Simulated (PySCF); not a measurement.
**Diboron tetrachloride (B2Cl4): electronic excitations at several levels of theory**

Aim: compute the electronic excitations of Diboron tetrachloride (B2Cl4) (`ClB(Cl)B(Cl)Cl`) at several levels, and see how far they spread and what each costs.

Programs: PySCF 2.14.0, with density-fitted response routines of our own. Each step states its level of theory. These are calculated values for one molecule in the gas phase, unless marked as measured. Atoms count from 0, in the outputs and in this text.

**What was measured.**

From NIST CCCBDB Release 22 (SRD 101), experimental dipoles, for the gas: dipole moment 0 D.

The runs below are set against these values where they give the same quantity.

### Step 1. Starting geometry

6 atoms, charge 0, multiplicity 1; geometry from: GFN2-xTB.

Bonds of the start (Å): Cl0–B1 1.72, B1–Cl2 1.72, B1–B3 1.70, B3–Cl4 1.72, B3–Cl5 1.72.

### Step 2. Optimising the geometry at PBE0-D3(BJ)/def2-SVP

Job settings and geometry (Å):

```
{"job": {"xc": "PBE0", "basis": "def2-SVP", "d3": "d3bj", "grid": 1, "kind": "geom"}, "charge": 0, "multiplicity": 1}
Cl    -1.707920    -1.405240     0.597500
B     -0.844290    -0.080200    -0.075710
Cl    -1.769950     1.091730    -0.931770
B      0.845670     0.074540     0.076020
Cl     1.921730    -1.064870    -0.633790
Cl     1.561000     1.388030     0.924610
```

The log of the run:

```text
step   0  E = -1889.38250004  max force = 0.014187
step   1  E = -1889.38400804  max force = 0.007930
step   2  E = -1889.38475182  max force = 0.001826
step   3  E = -1889.38481096  max force = 0.000590
step   4  E = -1889.38485722  max force = 0.000652
step   5  E = -1889.38500025  max force = 0.001416
step   6  E = -1889.38510857  max force = 0.001970
step   7  E = -1889.38514249  max force = 0.001558
step   8  E = -1889.38518591  max force = 0.000886
step   9  E = -1889.38519294  max force = 0.000409
step  10  E = -1889.38519382  max force = 0.000188
optimisation converged
```

Wall time 45 s (1 thread, shared host).

The steps of the relaxation:

| step | energy from step 0 (eV) | largest force component (eV/Å) |
| --- | --- | --- |
| 0 | 0.0000 | 0.7295 |
| 1 | -0.0410 | 0.4078 |
| 2 | -0.0613 | 0.0939 |
| 3 | -0.0629 | 0.0303 |
| 4 | -0.0641 | 0.0335 |
| 5 | -0.0680 | 0.0728 |
| 6 | -0.0710 | 0.1013 |
| 7 | -0.0719 | 0.0801 |
| 8 | -0.0731 | 0.0456 |
| 9 | -0.0733 | 0.0210 |
| 10 | -0.0733 | 0.0097 |

Close pairs (by a distance rule), those that changed most:

| bond | before (Å) | after (Å) | change (Å) |
| --- | --- | --- | --- |
| Cl0–B1 | 1.719 | 1.748 | +0.029 |
| B3–Cl5 | 1.720 | 1.747 | +0.027 |
| B3–Cl4 | 1.720 | 1.747 | +0.027 |
| B1–Cl2 | 1.721 | 1.747 | +0.025 |
| B1–B3 | 1.704 | 1.694 | -0.010 |

The end geometry stands in the next job.

| at the end point | value |
| --- | --- |
| point group (found at 0.08 Å tolerance) | D2d |
| rotational constants (GHz, main isotopes) | 1.589, 0.854, 0.850 |
| dipole moment (D) | 0.01 |

### Step 3. Excited states and response: PBE0/aug-cc-pVDZ

Job settings and geometry (Å):

```
{"job": {"kind": "uv", "xc": "PBE0", "basis": "aug-cc-pVDZ"}, "charge": 0, "multiplicity": 1}
Cl    -1.679115    -1.222593     0.963206
B     -0.839653    -0.081524    -0.060103
Cl    -1.753935     0.883319    -1.193537
B      0.842260     0.085187     0.046552
Cl     1.886624    -0.908684    -0.940294
Cl     1.550060     1.248284     1.141036
```

Level: TDDFT PBE0/aug-cc-pVDZ, vertical, gas phase, core orbitals frozen in the response.

The log of the run:

```text
coarse grid: 8672 points
cycle   1  E = -1889.9562138097  dE =  7.613e-01  |g| = 3.034e-01  |ddm| = 4.712e+00
cycle   2  E = -1889.9227678925  dE =  3.345e-02  |g| = 4.691e-01  |ddm| = 1.486e+00
cycle   3  E = -1889.9845988850  dE = -6.183e-02  |g| = 3.934e-02  |ddm| = 9.085e-01
cycle   4  E = -1889.9850424592  dE = -4.436e-04  |g| = 1.134e-02  |ddm| = 9.211e-02
cycle   5  E = -1889.9850821142  dE = -3.965e-05  |g| = 5.234e-04  |ddm| = 2.771e-02
cycle   6  E = -1889.9850822321  dE = -1.179e-07  |g| = 1.531e-04  |ddm| = 2.071e-03
final grid: 69400 points
cycle   7  E = -1890.0208993385  dE = -1.063e-05  |g| = 2.221e-03  |ddm| = 4.725e-02
cycle   8  E = -1890.0208986779  dE =  6.606e-07  |g| = 2.771e-03  |ddm| = 1.289e-02
cycle   9  E = -1890.0209010164  dE = -2.338e-06  |g| = 5.393e-04  |ddm| = 6.160e-03
cycle  10  E = -1890.0209010929  dE = -7.649e-08  |g| = 6.936e-05  |ddm| = 1.189e-03
cycle  11  E = -1890.0209010942  dE = -1.339e-09  |g| = 1.682e-05  |ddm| = 1.802e-04
cycle  12  E = -1890.0209010943  dE = -8.049e-11  |g| = 8.731e-06  |ddm| = 5.244e-05
converged SCF energy = -1890.0209010943

Static polarisability (au): isotropic 81.440, principal 78.593 78.985 86.741

Singlet excitations
state   eV       nm        f      main configurations
  1   4.9805    248.9   0.00533   H->L 0.97
  2   5.0028    247.8   0.00533   H->L+1 0.97
  3   5.7193    216.8   0.00000   H-1->L 0.45, H-2->L+1 0.33, H-1->L+1 0.15
  4   5.7310    216.3   0.00002   H-2->L 0.47, H-1->L+1 0.35, H-2->L+1 0.12
  5   6.1968    200.1   0.00002   H-2->L+1 0.42, H-1->L 0.39, H-1->L+1 0.10
  6   6.3195    196.2   0.06844   H-1->L+1 0.39, H-2->L 0.38, H-2->L+1 0.12
  7   6.5656    188.8   0.03706   H-3->L 0.85, H-5->L 0.10
  8   6.5882    188.2   0.03170   H-3->L+1 0.84, H-5->L+1 0.08
  9   6.7077    184.8   0.03512   H-4->L 0.76, H-5->L+1 0.22
 10   6.7199    184.5   0.02577   H-4->L+1 0.75, H-5->L 0.24

Triplet excitations (Tamm-Dancoff, eV): 4.3446 4.3706 5.5360 5.5445
```

It took 20 s on 1 thread, shared host.

Frontier orbitals and where they lie:

| orbital | eV | atoms |
| --- | --- | --- |
| HOMO−3 | -9.81 | Cl0 24 %, Cl2 24 %, Cl4 23 % |
| HOMO−2 | -9.49 | Cl4 42 %, Cl5 42 %, Cl2 6 % |
| HOMO−1 | -9.49 | Cl0 42 %, Cl2 42 %, Cl4 6 % |
| HOMO | -8.59 | B3 18 %, B1 18 %, Cl4 16 % |
| LUMO | -2.12 | B3 31 %, B1 29 %, Cl4 10 % |
| LUMO+1 | -2.09 | B1 31 %, B3 29 %, Cl0 10 % |
| LUMO+2 | -0.03 | B3 38 %, B1 38 %, Cl5 6 % |

With each of the 10 states as a Gaussian band of 0.4 eV half-width at 1/e, the curve within the window shown has maxima at 249 nm (ε 430), 190 nm (ε 6,800) L/(mol cm). Beyond the last state computed it falls off for lack of states. The curve at chosen wavelengths:

```tsv
nm	ε (L/mol/cm)
177	2311
181	4224
185	5967
190	6850
194	6319
198	5050
202	3547
207	1926
211	1041
215	513
219	245
224	134
228	144
232	200
236	276
241	367
245	416
249	431
253	413
258	353
262	290
266	224
270	164
275	104
279	69
283	44
```

Ground-state properties from the same run:

| property | computed | measured |
| --- | --- | --- |
| dipole moment (D) | 0.01 | 0.00 |
| polarisability (Å³) | 12.07 | – |
| HOMO–LUMO gap (eV) | 6.48 | – |
| −ε(HOMO) (eV) | 8.59 | – |

Measured: gas; NIST CCCBDB Release 22 (SRD 101), experimental dipoles.

### Step 4. Excited states and response: PBE0/aug-cc-pVTZ

Same as in step 3 but for these lines:

```diff
@@ -1,2 +1,2 @@
-{"job": {"kind": "uv", "xc": "PBE0", "basis": "aug-cc-pVDZ"}, "charge": 0, "multiplicity": 1}
+{"job": {"kind": "uv", "xc": "PBE0", "basis": "aug-cc-pVTZ"}, "charge": 0, "multiplicity": 1}
 Cl    -1.679115    -1.222593     0.963206
```

With the program's defaults for keys left out, this is: TDDFT PBE0/aug-cc-pVTZ, vertical, gas phase, core orbitals frozen in the response.

The log of the run:

```text
coarse grid: 8672 points
cycle   1  E = -1890.0236164092  dE =  7.332e-01  |g| = 2.968e-01  |ddm| = 4.557e+00
cycle   2  E = -1889.9966481926  dE =  2.697e-02  |g| = 4.492e-01  |ddm| = 1.184e+00
cycle   3  E = -1890.0493637265  dE = -5.272e-02  |g| = 4.659e-02  |ddm| = 6.209e-01
cycle   4  E = -1890.0498931608  dE = -5.294e-04  |g| = 1.848e-02  |ddm| = 7.184e-02
cycle   5  E = -1890.0499825792  dE = -8.942e-05  |g| = 7.865e-04  |ddm| = 2.134e-02
cycle   6  E = -1890.0499828570  dE = -2.778e-07  |g| = 3.089e-04  |ddm| = 3.036e-03
final grid: 69400 points
cycle   7  E = -1890.0837909776  dE = -2.466e-05  |g| = 2.891e-03  |ddm| = 7.344e-02
cycle   8  E = -1890.0837912385  dE = -2.609e-07  |g| = 2.681e-03  |ddm| = 9.373e-03
cycle   9  E = -1890.0837930374  dE = -1.799e-06  |g| = 9.174e-04  |ddm| = 4.358e-03
cycle  10  E = -1890.0837932498  dE = -2.124e-07  |g| = 1.153e-04  |ddm| = 1.164e-03
cycle  11  E = -1890.0837932531  dE = -3.332e-09  |g| = 2.678e-05  |ddm| = 2.241e-04
cycle  12  E = -1890.0837932533  dE = -1.719e-10  |g| = 1.186e-05  |ddm| = 5.319e-05
converged SCF energy = -1890.0837932533

Static polarisability (au): isotropic 82.840, principal 79.937 80.323 88.260

Singlet excitations
state   eV       nm        f      main configurations
  1   4.9482    250.6   0.00536   H->L 0.97
  2   4.9703    249.5   0.00536   H->L+1 0.97
  3   5.7106    217.1   0.00000   H-1->L 0.45, H-2->L+1 0.33, H-1->L+1 0.15
  4   5.7217    216.7   0.00002   H-2->L 0.47, H-1->L+1 0.35, H-2->L+1 0.12
  5   6.1954    200.1   0.00002   H-2->L+1 0.42, H-1->L 0.39, H-1->L+1 0.10
  6   6.3162    196.3   0.06603   H-1->L+1 0.39, H-2->L 0.38, H-2->L+1 0.12
  7   6.5541    189.2   0.03982   H-3->L 0.86, H-5->L 0.11
  8   6.5773    188.5   0.03536   H-3->L+1 0.85, H-5->L+1 0.09
  9   6.6924    185.3   0.03207   H-4->L 0.79, H-5->L+1 0.20
 10   6.7057    184.9   0.02381   H-4->L+1 0.77, H-5->L 0.22

Triplet excitations (Tamm-Dancoff, eV): 4.3164 4.3423 5.5213 5.5304
```

Run time: 50 s. Hardware: 1 thread, shared host.

This run: HOMO -8.57 eV, LUMO -2.11 eV; lowest singlet 4.95 eV.

### Step 5. Excited states and response: PBE0/def2-TZVPD

Same as in step 4 but for these lines:

```diff
@@ -1,2 +1,2 @@
-{"job": {"kind": "uv", "xc": "PBE0", "basis": "aug-cc-pVTZ"}, "charge": 0, "multiplicity": 1}
+{"job": {"kind": "uv", "xc": "PBE0", "basis": "def2-TZVPD"}, "charge": 0, "multiplicity": 1}
 Cl    -1.679115    -1.222593     0.963206
```

With the program's defaults for keys left out, this is: TDDFT PBE0/def2-TZVPD, vertical, gas phase, core orbitals frozen in the response.

The log of the run:

```text
coarse grid: 8672 points
cycle   1  E = -1890.0333915720  dE =  7.186e-01  |g| = 2.984e-01  |ddm| = 2.393e+00
cycle   2  E = -1890.0093436753  dE =  2.405e-02  |g| = 4.347e-01  |ddm| = 6.587e-01
cycle   3  E = -1890.0580140995  dE = -4.867e-02  |g| = 5.427e-02  |ddm| = 3.671e-01
cycle   4  E = -1890.0586871673  dE = -6.731e-04  |g| = 2.111e-02  |ddm| = 6.611e-02
cycle   5  E = -1890.0587896289  dE = -1.025e-04  |g| = 1.375e-03  |ddm| = 1.868e-02
cycle   6  E = -1890.0587902167  dE = -5.878e-07  |g| = 3.053e-04  |ddm| = 2.840e-03
final grid: 69400 points
cycle   7  E = -1890.0575819105  dE = -2.942e-05  |g| = 4.329e-03  |ddm| = 6.811e-02
cycle   8  E = -1890.0575822289  dE = -3.184e-07  |g| = 3.232e-03  |ddm| = 7.009e-03
cycle   9  E = -1890.0575841813  dE = -1.952e-06  |g| = 1.399e-03  |ddm| = 3.574e-03
cycle  10  E = -1890.0575846790  dE = -4.977e-07  |g| = 1.576e-04  |ddm| = 1.100e-03
cycle  11  E = -1890.0575846849  dE = -5.974e-09  |g| = 2.970e-05  |ddm| = 1.834e-04
cycle  12  E = -1890.0575846851  dE = -2.074e-10  |g| = 1.229e-05  |ddm| = 4.501e-05
converged SCF energy = -1890.0575846851

Static polarisability (au): isotropic 83.215, principal 80.247 80.635 88.764

Singlet excitations
state   eV       nm        f      main configurations
  1   4.9164    252.2   0.00521   H->L 0.97
  2   4.9382    251.1   0.00522   H->L+1 0.97
  3   5.6753    218.5   0.00000   H-1->L 0.45, H-2->L+1 0.33, H-1->L+1 0.15
  4   5.6866    218.0   0.00002   H-2->L 0.47, H-1->L+1 0.35, H-2->L+1 0.12
  5   6.1653    201.1   0.00002   H-2->L+1 0.42, H-1->L 0.40, H-1->L+1 0.10
  6   6.2857    197.2   0.06525   H-1->L+1 0.39, H-2->L 0.38, H-2->L+1 0.12
  7   6.5244    190.0   0.03985   H-3->L 0.86, H-5->L 0.11
  8   6.5476    189.4   0.03577   H-3->L+1 0.86, H-5->L+1 0.10
  9   6.6621    186.1   0.03051   H-4->L 0.79, H-5->L+1 0.20
 10   6.6755    185.7   0.02272   H-4->L+1 0.77, H-5->L 0.21

Triplet excitations (Tamm-Dancoff, eV): 4.2874 4.3131 5.4832 5.4923
```

It took 42 s on 1 thread, shared host.

Key values: HOMO -8.56 eV, LUMO -2.13 eV; lowest singlet 4.92 eV.

### Step 6. Ultraviolet spectrum: PBE0/6-31+G*

Same as in step 5 but for these lines:

```diff
@@ -1,2 +1,2 @@
-{"job": {"kind": "uv", "xc": "PBE0", "basis": "def2-TZVPD"}, "charge": 0, "multiplicity": 1}
+{"job": {"kind": "uv", "xc": "PBE0", "basis": "6-31+G*"}, "charge": 0, "multiplicity": 1}
 Cl    -1.679115    -1.222593     0.963206
```

Level: TDDFT PBE0/6-31+G*, vertical, gas phase, core orbitals frozen in the response.

The log of the run:

```text
coarse grid: 8672 points
cycle   1  E = -1889.9358592028  dE =  7.546e-01  |g| = 3.131e-01  |ddm| = 2.761e+00
cycle   2  E = -1889.9020179491  dE =  3.384e-02  |g| = 4.774e-01  |ddm| = 1.039e+00
cycle   3  E = -1889.9669653074  dE = -6.495e-02  |g| = 3.253e-02  |ddm| = 6.685e-01
cycle   4  E = -1889.9672622931  dE = -2.970e-04  |g| = 1.023e-02  |ddm| = 8.270e-02
cycle   5  E = -1889.9672939514  dE = -3.166e-05  |g| = 7.319e-04  |ddm| = 2.082e-02
cycle   6  E = -1889.9672941286  dE = -1.772e-07  |g| = 2.063e-04  |ddm| = 2.172e-03
final grid: 69400 points
cycle   7  E = -1889.9121865600  dE = -1.097e-05  |g| = 2.472e-03  |ddm| = 2.358e-02
cycle   8  E = -1889.9121860631  dE =  4.969e-07  |g| = 2.941e-03  |ddm| = 8.610e-03
cycle   9  E = -1889.9121886551  dE = -2.592e-06  |g| = 5.450e-04  |ddm| = 5.184e-03
cycle  10  E = -1889.9121887373  dE = -8.216e-08  |g| = 7.346e-05  |ddm| = 8.656e-04
cycle  11  E = -1889.9121887388  dE = -1.553e-09  |g| = 1.489e-05  |ddm| = 1.122e-04
cycle  12  E = -1889.9121887389  dE = -6.003e-11  |g| = 8.933e-06  |ddm| = 4.341e-05
converged SCF energy = -1889.9121887389

Static polarisability (au): isotropic 71.449, principal 69.590 70.037 74.719

Singlet excitations
state   eV       nm        f      main configurations
  1   4.9985    248.0   0.00584   H->L 0.97
  2   5.0212    246.9   0.00582   H->L+1 0.97
  3   5.7341    216.2   0.00000   H-1->L 0.45, H-2->L+1 0.34, H-1->L+1 0.14
  4   5.7469    215.7   0.00002   H-2->L 0.47, H-1->L+1 0.36, H-2->L+1 0.11
  5   6.2025    199.9   0.00002   H-2->L+1 0.43, H-1->L 0.40, H-1->L+1 0.10
  6   6.3271    196.0   0.06899   H-1->L+1 0.40, H-2->L 0.38, H-2->L+1 0.11
  7   6.5678    188.8   0.03248   H-3->L 0.84, H-5->L 0.08
  8   6.5884    188.2   0.02558   H-3->L+1 0.81, H-4->L 0.12
  9   6.7201    184.5   0.04262   H-4->L 0.69, H-5->L+1 0.27
 10   6.7295    184.2   0.03130   H-4->L+1 0.70, H-5->L 0.28

Triplet excitations (Tamm-Dancoff, eV): 4.3539 4.3802 5.5570 5.5647
```

Run time: 12 s. Hardware: 1 thread, shared host.

This run: HOMO -8.65 eV, LUMO -2.15 eV; lowest singlet 5.00 eV.

### Step 7. Side by side: electronic excitations

Excitations and ground-state properties, with basis size and wall time:

| run | lowest singlet (eV) | brightest (eV) | f | gap (eV) | α (Å³) | μ (D) | functions | time |
| --- | --- | --- | --- | --- | --- | --- | --- | --- |
| PBE0/aug-cc-pVDZ | 4.98 | 6.32 | 0.068 | 6.48 | 12.07 | 0.01 | 154 | 20 s |
| PBE0/aug-cc-pVTZ | 4.95 | 6.32 | 0.066 | 6.46 | 12.28 | 0.01 | 292 | 50 s |
| PBE0/def2-TZVPD | 4.92 | 6.29 | 0.065 | 6.42 | 12.33 | 0.01 | 258 | 42 s |
| PBE0/6-31+G* | 5.00 | 6.33 | 0.069 | 6.49 | 10.59 | 0.01 | 124 | 12 s |

Measured dipole: 0.00 D (gas; NIST CCCBDB Release 22 (SRD 101), experimental dipoles).

### Step 8. Summary of results

| quantity | value |
| --- | --- |
| point group | D2d |
| rotational constants (main isotopes) | 1.59, 0.85, 0.85 GHz |
| lowest singlet (PBE0/aug-cc-pVDZ) | 4.98 eV (249 nm), f = 0.005 |
| brightest single state of those computed | state 6, 6.32 eV, f = 0.068 |
| lowest triplet | 4.34 eV |
| range of the lowest singlet | 4.92 to 5.00 eV |

What this shows: Single values in the summary come from the first run of each kind that ended normally (PBE0/aug-cc-pVDZ), which need not be the best level. The optimisation took 10 steps and gained 0.073 eV; among the close pairs (by a distance rule), Cl0–B1 changed most, from 1.719 to 1.748 Å. The lowest singlet, at 4.98 eV, is HOMO→LUMO 0.97 and is weak; of the 10 states computed, the strongest absorption comes from states 7 to 8 together at 6.57 eV. The lowest triplet lies 0.64 eV below the lowest singlet (triplets in Tamm-Dancoff, singlets in full TDDFT). The dipole moment, 0.01 D, compares with 0.00 D measured (one conformer here). The lowest singlet runs from 4.92 eV (PBE0/def2-TZVPD) to 5.00 eV (PBE0/6-31+G*), while the orbital gap spans 6.42 to 6.49 eV. The lowest state need not be the same one in every run.
